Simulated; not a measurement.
# C2H3InNO radical: Born-Oppenheimer dynamics

Aim: follow C2H3InNO radical for 50 steps at constant energy (700 K) and see how far bonds stretch and how energy moves between motion and potential.

The runs use an electronic-structure code, Gaussian basis; r2SCAN/def2-SVP with D4 dispersion.

### Step 1. Structure used throughout

An earlier PBE0-D4 in a triple-zeta def2 set relaxation fixed the geometry. In takes the def2 core potential; no spin-orbit term is included.

SMILES `[CH3][In][N]=C=O`, 8 atoms, charge 0, spin multiplicity 2.

Atoms are counted from 1 here; the program's logs count them from 0.

Bond lengths: C1–In2 2.204 Å, C1–H6 1.087 Å, C1–H7 1.090 Å, C1–H8 1.090 Å, In2–N3 2.084 Å, N3–C4 1.202 Å, C4–O5 1.172 Å. Angles: In2–C1–H6 110.8°, In2–C1–H7 106.2°, In2–C1–H8 106.3°, H6–C1–H7 111.5°, H6–C1–H8 111.4°, H7–C1–H8 110.5°, C1–In2–N3 109.6°, In2–N3–C4 138.9°, N3–C4–O5 177.5°.

### Step 2. The run

File in.yaml:

```yaml
crystal:
  periodic: [false, false, false]
  atoms:
    - {symbol: C, position_ang: [0.036216, 1.892857, -0.022797]}
    - {symbol: In, position_ang: [-0.021094, -0.013589, -1.127763]}
    - {symbol: N, position_ang: [-0.023416, -1.602970, 0.220624]}
    - {symbol: C, position_ang: [-0.051376, -2.804974, 0.203753]}
    - {symbol: O, position_ang: [-0.077801, -3.976520, 0.237674]}
    - {symbol: H, position_ang: [0.001949, 2.736264, -0.707212]}
    - {symbol: H, position_ang: [-0.826976, 1.884297, 0.643326]}
    - {symbol: H, position_ang: [0.962487, 1.884644, 0.552386]}
basis:
  gaussian: {orbitals: def2-SVP}
magnetization: {spin_polarized: false, initial_magnetization: 1}
hamiltonian: {xc: {name: r2SCAN}, dispersion: d4}
md: {timestep: 1 fs, n_steps: 50, ensemble: nve, temperature: 700, initial_velocities: maxwell_boltzmann, seed: 119}
```

Started as:

```
$ dft run in.yaml --threads 4 --pin off --events-out ev --progress --plain --max-ram 10444MiB
```

What it wrote:

```text
Functional definition: r2SCAN
  name "r2SCAN"
  cite "Furness, Kaplan, Ning, Perdew & Sun, J. Phys. Chem. Lett. 11, 8208 (2020) doi:10.1021/acs.jpclett.0c02405"
  cite "Furness, Kaplan, Ning, Perdew & Sun, J. Phys. Chem. Lett. 11, 9248 (2020) doi:10.1021/acs.jpclett.0c03077"
  parent r2scan
  parameter k0 = 0.174
  parameter k1 = 0.065
  parameter a1 = 4.9479
  exchange = r2scan_x(k0 = k0, k1 = k1, a1 = a1)
  correlation = r2scan_c
1121 factors; their error is unknown
mean field evaluation 1: about -10814.6471 eV, gradient 7.4e1 eV
mean field evaluation 2: about -10751.9261 eV, gradient 1.5e2 eV
mean field evaluation 4: about -10827.6188 eV, gradient 1.4e1 eV
mean field evaluation 8: about -10828.2068 eV, gradient 3.1e-1 eV
mean field evaluation 16: about -10828.1841 eV, gradient 1.3e-4 eV
mean field evaluation 32: about -10800.9253 eV, gradient 5.1e1 eV
mean field -10828.18407156 eV, -397.9284250232 hartree, gradient 3.0e-5 eV, S^2 0.750000; 0 other end points of the search recorded, 0 dependent functions left out
the calculation of the forces begins
reference -10828.18408767 eV, -397.9284256150 hartree; 26, 25 occupied and 71, 72 virtual orbitals, 1121 factors
md step     0: t =     0.00 fs  T =   700.0 K  F+E_penalty+E_count = -10828.22208946 eV  E_kin = 0.542892 eV  conserved = -10827.67919747 eV  (74 SCF iters)
these checks for a lower state are left out or cut short: starts, cluster_reference, orbital_swaps, neighbouring_geometries, increment
1121 factors; their error is unknown
mean field -10828.14902389 eV, -397.9271370448 hartree, gradient 1.8e-5 eV, S^2 0.750000; 0 other end points of the search recorded, 0 dependent functions left out
the calculation of the forces begins
reference -10828.14904000 eV, -397.9271376370 hartree; 26, 25 occupied and 71, 72 virtual orbitals, 1121 factors
md step     1: t =     1.00 fs  T =   659.0 K  F+E_penalty+E_count = -10828.18701323 eV  E_kin = 0.511075 eV  conserved = -10827.67593816 eV  (35 SCF iters, 3 dispersion substeps)
these checks for a lower state are left out or cut short: starts, cluster_reference, orbital_swaps, neighbouring_geometries, increment
1121 factors; their error is unknown
mean field -10828.04141221 eV, -397.9231823886 hartree, gradient 1.5e-5 eV, S^2 0.750000; 0 other end points of the search recorded, 0 dependent functions left out
the calculation of the forces begins
reference -10828.04142834 eV, -397.9231829814 hartree; 26, 25 occupied and 71, 72 virtual orbitals, 1121 factors
md step     2: t =     2.00 fs  T =   528.2 K  F+E_penalty+E_count = -10828.07939035 eV  E_kin = 0.409642 eV  conserved = -10827.66974865 eV  (34 SCF iters, 3 dispersion substeps)
[... from here on, the SCF cycles and remarks between the steps are left out ...]
md step     3: t =     3.00 fs  T =   419.6 K  F+E_penalty+E_count = -10827.99153586 eV  E_kin = 0.325417 eV  conserved = -10827.66611853 eV  (34 SCF iters, 3 dispersion substeps)
md step     4: t =     4.00 fs  T =   405.4 K  F+E_penalty+E_count = -10827.98088261 eV  E_kin = 0.314383 eV  conserved = -10827.66649925 eV  (35 SCF iters, 3 dispersion substeps)
md step     5: t =     5.00 fs  T =   477.5 K  F+E_penalty+E_count = -10828.04115567 eV  E_kin = 0.370302 eV  conserved = -10827.67085371 eV  (35 SCF iters, 3 dispersion substeps)
md step     6: t =     6.00 fs  T =   550.5 K  F+E_penalty+E_count = -10828.10417879 eV  E_kin = 0.426982 eV  conserved = -10827.67719724 eV  (35 SCF iters, 3 dispersion substeps)
md step     7: t =     7.00 fs  T =   516.0 K  F+E_penalty+E_count = -10828.07892685 eV  E_kin = 0.400168 eV  conserved = -10827.67875911 eV  (35 SCF iters, 3 dispersion substeps)
md step     8: t =     8.00 fs  T =   371.6 K  F+E_penalty+E_count = -10827.95719623 eV  E_kin = 0.288197 eV  conserved = -10827.66899941 eV  (36 SCF iters, 3 dispersion substeps)
md step     9: t =     9.00 fs  T =   284.1 K  F+E_penalty+E_count = -10827.88298096 eV  E_kin = 0.220355 eV  conserved = -10827.66262606 eV  (36 SCF iters, 3 dispersion substeps)
md step    10: t =    10.00 fs  T =   344.9 K  F+E_penalty+E_count = -10827.94022630 eV  E_kin = 0.267517 eV  conserved = -10827.67270886 eV  (36 SCF iters, 3 dispersion substeps)
md step    11: t =    11.00 fs  T =   406.9 K  F+E_penalty+E_count = -10827.99428283 eV  E_kin = 0.315602 eV  conserved = -10827.67868098 eV  (36 SCF iters, 3 dispersion substeps)
md step    12: t =    12.00 fs  T =   351.2 K  F+E_penalty+E_count = -10827.94679774 eV  E_kin = 0.272348 eV  conserved = -10827.67444956 eV  (36 SCF iters, 3 dispersion substeps)
md step    13: t =    13.00 fs  T =   230.1 K  F+E_penalty+E_count = -10827.84699139 eV  E_kin = 0.178423 eV  conserved = -10827.66856868 eV  (36 SCF iters, 3 dispersion substeps)
md step    14: t =    14.00 fs  T =   150.1 K  F+E_penalty+E_count = -10827.78199260 eV  E_kin = 0.116390 eV  conserved = -10827.66560220 eV  (36 SCF iters, 3 dispersion substeps)
md step    15: t =    15.00 fs  T =   169.8 K  F+E_penalty+E_count = -10827.79832365 eV  E_kin = 0.131677 eV  conserved = -10827.66664711 eV  (36 SCF iters, 3 dispersion substeps)
md step    16: t =    16.00 fs  T =   267.5 K  F+E_penalty+E_count = -10827.87907858 eV  E_kin = 0.207496 eV  conserved = -10827.67158278 eV  (36 SCF iters, 3 dispersion substeps)
md step    17: t =    17.00 fs  T =   350.6 K  F+E_penalty+E_count = -10827.94923938 eV  E_kin = 0.271880 eV  conserved = -10827.67735891 eV  (36 SCF iters, 3 dispersion substeps)
md step    18: t =    18.00 fs  T =   330.0 K  F+E_penalty+E_count = -10827.93164473 eV  E_kin = 0.255953 eV  conserved = -10827.67569195 eV  (36 SCF iters, 3 dispersion substeps)
md step    19: t =    19.00 fs  T =   257.1 K  F+E_penalty+E_count = -10827.86462750 eV  E_kin = 0.199387 eV  conserved = -10827.66524062 eV  (36 SCF iters, 3 dispersion substeps)
md step    20: t =    20.00 fs  T =   291.7 K  F+E_penalty+E_count = -10827.89204583 eV  E_kin = 0.226251 eV  conserved = -10827.66579507 eV  (35 SCF iters, 3 dispersion substeps)
md step    21: t =    21.00 fs  T =   426.6 K  F+E_penalty+E_count = -10828.00701300 eV  E_kin = 0.330855 eV  conserved = -10827.67615841 eV  (35 SCF iters, 3 dispersion substeps)
md step    22: t =    22.00 fs  T =   499.9 K  F+E_penalty+E_count = -10828.06555933 eV  E_kin = 0.387692 eV  conserved = -10827.67786764 eV  (37 SCF iters, 3 dispersion substeps)
md step    23: t =    23.00 fs  T =   459.1 K  F+E_penalty+E_count = -10828.02923457 eV  E_kin = 0.356033 eV  conserved = -10827.67320133 eV  (36 SCF iters, 3 dispersion substeps)
md step    24: t =    24.00 fs  T =   377.5 K  F+E_penalty+E_count = -10827.96147191 eV  E_kin = 0.292773 eV  conserved = -10827.66869917 eV  (37 SCF iters, 3 dispersion substeps)
md step    25: t =    25.00 fs  T =   341.9 K  F+E_penalty+E_count = -10827.93189279 eV  E_kin = 0.265152 eV  conserved = -10827.66674071 eV  (36 SCF iters, 3 dispersion substeps)
md step    26: t =    26.00 fs  T =   390.2 K  F+E_penalty+E_count = -10827.97098162 eV  E_kin = 0.302618 eV  conserved = -10827.66836326 eV  (35 SCF iters, 3 dispersion substeps)
md step    27: t =    27.00 fs  T =   488.5 K  F+E_penalty+E_count = -10828.05225445 eV  E_kin = 0.378883 eV  conserved = -10827.67337122 eV  (36 SCF iters, 3 dispersion substeps)
md step    28: t =    28.00 fs  T =   544.8 K  F+E_penalty+E_count = -10828.10026526 eV  E_kin = 0.422544 eV  conserved = -10827.67772090 eV  (34 SCF iters, 3 dispersion substeps)
md step    29: t =    29.00 fs  T =   495.3 K  F+E_penalty+E_count = -10828.05809898 eV  E_kin = 0.384172 eV  conserved = -10827.67392669 eV  (34 SCF iters, 3 dispersion substeps)
md step    30: t =    30.00 fs  T =   412.7 K  F+E_penalty+E_count = -10827.98592658 eV  E_kin = 0.320066 eV  conserved = -10827.66586071 eV  (34 SCF iters, 3 dispersion substeps)
md step    31: t =    31.00 fs  T =   416.2 K  F+E_penalty+E_count = -10827.99159902 eV  E_kin = 0.322826 eV  conserved = -10827.66877285 eV  (35 SCF iters, 3 dispersion substeps)
md step    32: t =    32.00 fs  T =   470.2 K  F+E_penalty+E_count = -10828.03988811 eV  E_kin = 0.364646 eV  conserved = -10827.67524208 eV  (37 SCF iters, 3 dispersion substeps)
md step    33: t =    33.00 fs  T =   465.9 K  F+E_penalty+E_count = -10828.03677078 eV  E_kin = 0.361335 eV  conserved = -10827.67543619 eV  (37 SCF iters, 3 dispersion substeps)
md step    34: t =    34.00 fs  T =   383.1 K  F+E_penalty+E_count = -10827.96955289 eV  E_kin = 0.297151 eV  conserved = -10827.67240165 eV  (37 SCF iters, 3 dispersion substeps)
md step    35: t =    35.00 fs  T =   274.3 K  F+E_penalty+E_count = -10827.88164730 eV  E_kin = 0.212770 eV  conserved = -10827.66887746 eV  (36 SCF iters, 3 dispersion substeps)
md step    36: t =    36.00 fs  T =   206.4 K  F+E_penalty+E_count = -10827.82693868 eV  E_kin = 0.160051 eV  conserved = -10827.66688774 eV  (37 SCF iters, 3 dispersion substeps)
md step    37: t =    37.00 fs  T =   215.3 K  F+E_penalty+E_count = -10827.83517982 eV  E_kin = 0.166960 eV  conserved = -10827.66822014 eV  (36 SCF iters, 3 dispersion substeps)
md step    38: t =    38.00 fs  T =   273.9 K  F+E_penalty+E_count = -10827.88514239 eV  E_kin = 0.212430 eV  conserved = -10827.67271251 eV  (37 SCF iters, 3 dispersion substeps)
md step    39: t =    39.00 fs  T =   302.9 K  F+E_penalty+E_count = -10827.91124993 eV  E_kin = 0.234899 eV  conserved = -10827.67635075 eV  (35 SCF iters, 3 dispersion substeps)
md step    40: t =    40.00 fs  T =   252.3 K  F+E_penalty+E_count = -10827.86861218 eV  E_kin = 0.195645 eV  conserved = -10827.67296754 eV  (81 SCF iters, 3 dispersion substeps)
md step    41: t =    41.00 fs  T =   189.3 K  F+E_penalty+E_count = -10827.81336703 eV  E_kin = 0.146833 eV  conserved = -10827.66653425 eV  (35 SCF iters, 3 dispersion substeps)
md step    42: t =    42.00 fs  T =   216.1 K  F+E_penalty+E_count = -10827.83604975 eV  E_kin = 0.167624 eV  conserved = -10827.66842583 eV  (37 SCF iters, 3 dispersion substeps)
md step    43: t =    43.00 fs  T =   310.4 K  F+E_penalty+E_count = -10827.91446672 eV  E_kin = 0.240762 eV  conserved = -10827.67370514 eV  (37 SCF iters, 3 dispersion substeps)
md step    44: t =    44.00 fs  T =   376.7 K  F+E_penalty+E_count = -10827.96783374 eV  E_kin = 0.292119 eV  conserved = -10827.67571520 eV  (38 SCF iters, 3 dispersion substeps)
md step    45: t =    45.00 fs  T =   367.2 K  F+E_penalty+E_count = -10827.95852147 eV  E_kin = 0.284760 eV  conserved = -10827.67376170 eV  (37 SCF iters, 3 dispersion substeps)
md step    46: t =    46.00 fs  T =   312.0 K  F+E_penalty+E_count = -10827.91160996 eV  E_kin = 0.242003 eV  conserved = -10827.66960689 eV  (35 SCF iters, 3 dispersion substeps)
md step    47: t =    47.00 fs  T =   284.4 K  F+E_penalty+E_count = -10827.88741640 eV  E_kin = 0.220550 eV  conserved = -10827.66686654 eV  (36 SCF iters, 3 dispersion substeps)
md step    48: t =    48.00 fs  T =   333.8 K  F+E_penalty+E_count = -10827.92671133 eV  E_kin = 0.258869 eV  conserved = -10827.66784189 eV  (36 SCF iters, 3 dispersion substeps)
md step    49: t =    49.00 fs  T =   440.4 K  F+E_penalty+E_count = -10828.01384973 eV  E_kin = 0.341539 eV  conserved = -10827.67231102 eV  (36 SCF iters, 3 dispersion substeps)
these checks for a lower state are left out or cut short: starts, cluster_reference, orbital_swaps, neighbouring_geometries, increment
1121 factors; their error is unknown
mean field evaluation 448: about -10828.0731 eV, gradient 2.0e-2 eV
mean field -10828.04468427 eV, -397.9233026345 hartree, gradient 2.1e-5 eV, S^2 0.750000; 0 other end points of the search recorded, 0 dependent functions left out
the calculation of the forces begins
reference -10828.04470066 eV, -397.9233032371 hartree; 26, 25 occupied and 71, 72 virtual orbitals, 1121 factors
1121 factors; their error is unknown
mean field evaluation 480: about -10809.4932 eV, gradient 5.3e1 eV
mean field -10828.04468427 eV, -397.9233026345 hartree, gradient 2.3e-5 eV, S^2 0.750000; 1 other end points of the search recorded, 0 dependent functions left out
the calculation of the forces begins
reference -10828.04470066 eV, -397.9233032371 hartree; 26, 25 occupied and 71, 72 virtual orbitals, 1121 factors
md step    50: t =    50.00 fs  T =   522.9 K  F+E_penalty+E_count = -10828.08216126 eV  E_kin = 0.405546 eV  conserved = -10827.67661517 eV  (75 SCF iters, 3 dispersion substeps)
Total energy: -10828.08217766 eV, -397.9246804913 hartree
Atom 0 at    -0.045393     2.012334    -0.126765 Å, force     0.199642    -0.536237     0.986782 eV/Å
Atom 1 at    -0.017780    -0.023458    -1.108010 Å, force     0.248744     0.039769     0.241687 eV/Å
Atom 2 at     0.210496    -1.639306     0.266805 Å, force     0.136458     0.984126    -0.114279 eV/Å
Atom 3 at    -0.010908    -2.824859     0.194862 Å, force    -0.040137     0.540466    -0.097961 eV/Å
Atom 4 at    -0.237492    -3.969480     0.159230 Å, force    -0.147220    -1.284737     0.044317 eV/Å
Atom 5 at    -0.253636     2.756544    -0.893300 Å, force     0.376668     0.363756    -0.104893 eV/Å
Atom 6 at    -0.971580     1.850397     0.438365 Å, force    -0.273476     0.040472     0.168326 eV/Å
Atom 7 at     0.759618     2.228877     0.641528 Å, force    -0.500679    -0.147615    -1.123979 eV/Å
Dipole moment:    -0.046028     0.818341    -0.320090 e Å
```

Run time: 2.8 min. Hardware: 4 threads of Arm Neoverse V1, shared host.

### Step 3. Frames and traces

Every 4 steps, with energies from the start:

```
time (fs)  T (K)  potential (meV)  conserved (meV)  C1–H7 (Å)
      0.0    700              0.0             0.00      1.090
      4.0    405            241.2            12.70      1.203
      8.0    372            264.9            10.20      1.031
     12.0    351            275.3             4.75      1.139
     16.0    268            343.0             7.61      1.154
     20.0    292            330.0            13.40      1.023
     24.0    377            260.6            10.50      1.189
     28.0    545            121.8             1.48      1.096
     32.0    470            182.2             3.96      1.075
     36.0    206            395.2            12.31      1.193
     40.0    252            353.5             6.23      1.049
     44.0    377            254.3             3.48      1.125
     48.0    334            295.4            11.35      1.178
```

Positions (Å) and forces (eV/Å) at 50.0 fs:

```xyz
8

C    -0.045    2.012   -0.127    0.200   -0.536    0.987
In   -0.018   -0.023   -1.108    0.249    0.040    0.242
N     0.210   -1.639    0.267    0.136    0.984   -0.114
C    -0.011   -2.825    0.195   -0.040    0.540   -0.098
O    -0.237   -3.969    0.159   -0.147   -1.285    0.044
H    -0.254    2.757   -0.893    0.377    0.364   -0.105
H    -0.972    1.850    0.438   -0.273    0.040    0.168
H     0.760    2.229    0.642   -0.501   -0.148   -1.124
```

### Step 4. Results

```
                              quantity                          value
                                length             50 steps of 1.0 fs
     temperature, first and last frame                     700, 523 K
              temperature, second half  mean 357 K, from 189 to 545 K
                swing of the potential                        440 meV
largest change of the conserved energy                      16.57 meV
                        range of C1–H7               1.017 to 1.206 Å
```

What this shows: The temperature starts at 700 K and ranges from 150 to 700 K; in so small a system it swings widely. The conserved energy moves by 16.57 meV, 3.8 % of the potential's swing. C1–H7 swings most, by 0.19 Å; no bond breaks. A run of 50 fs gives no averages.
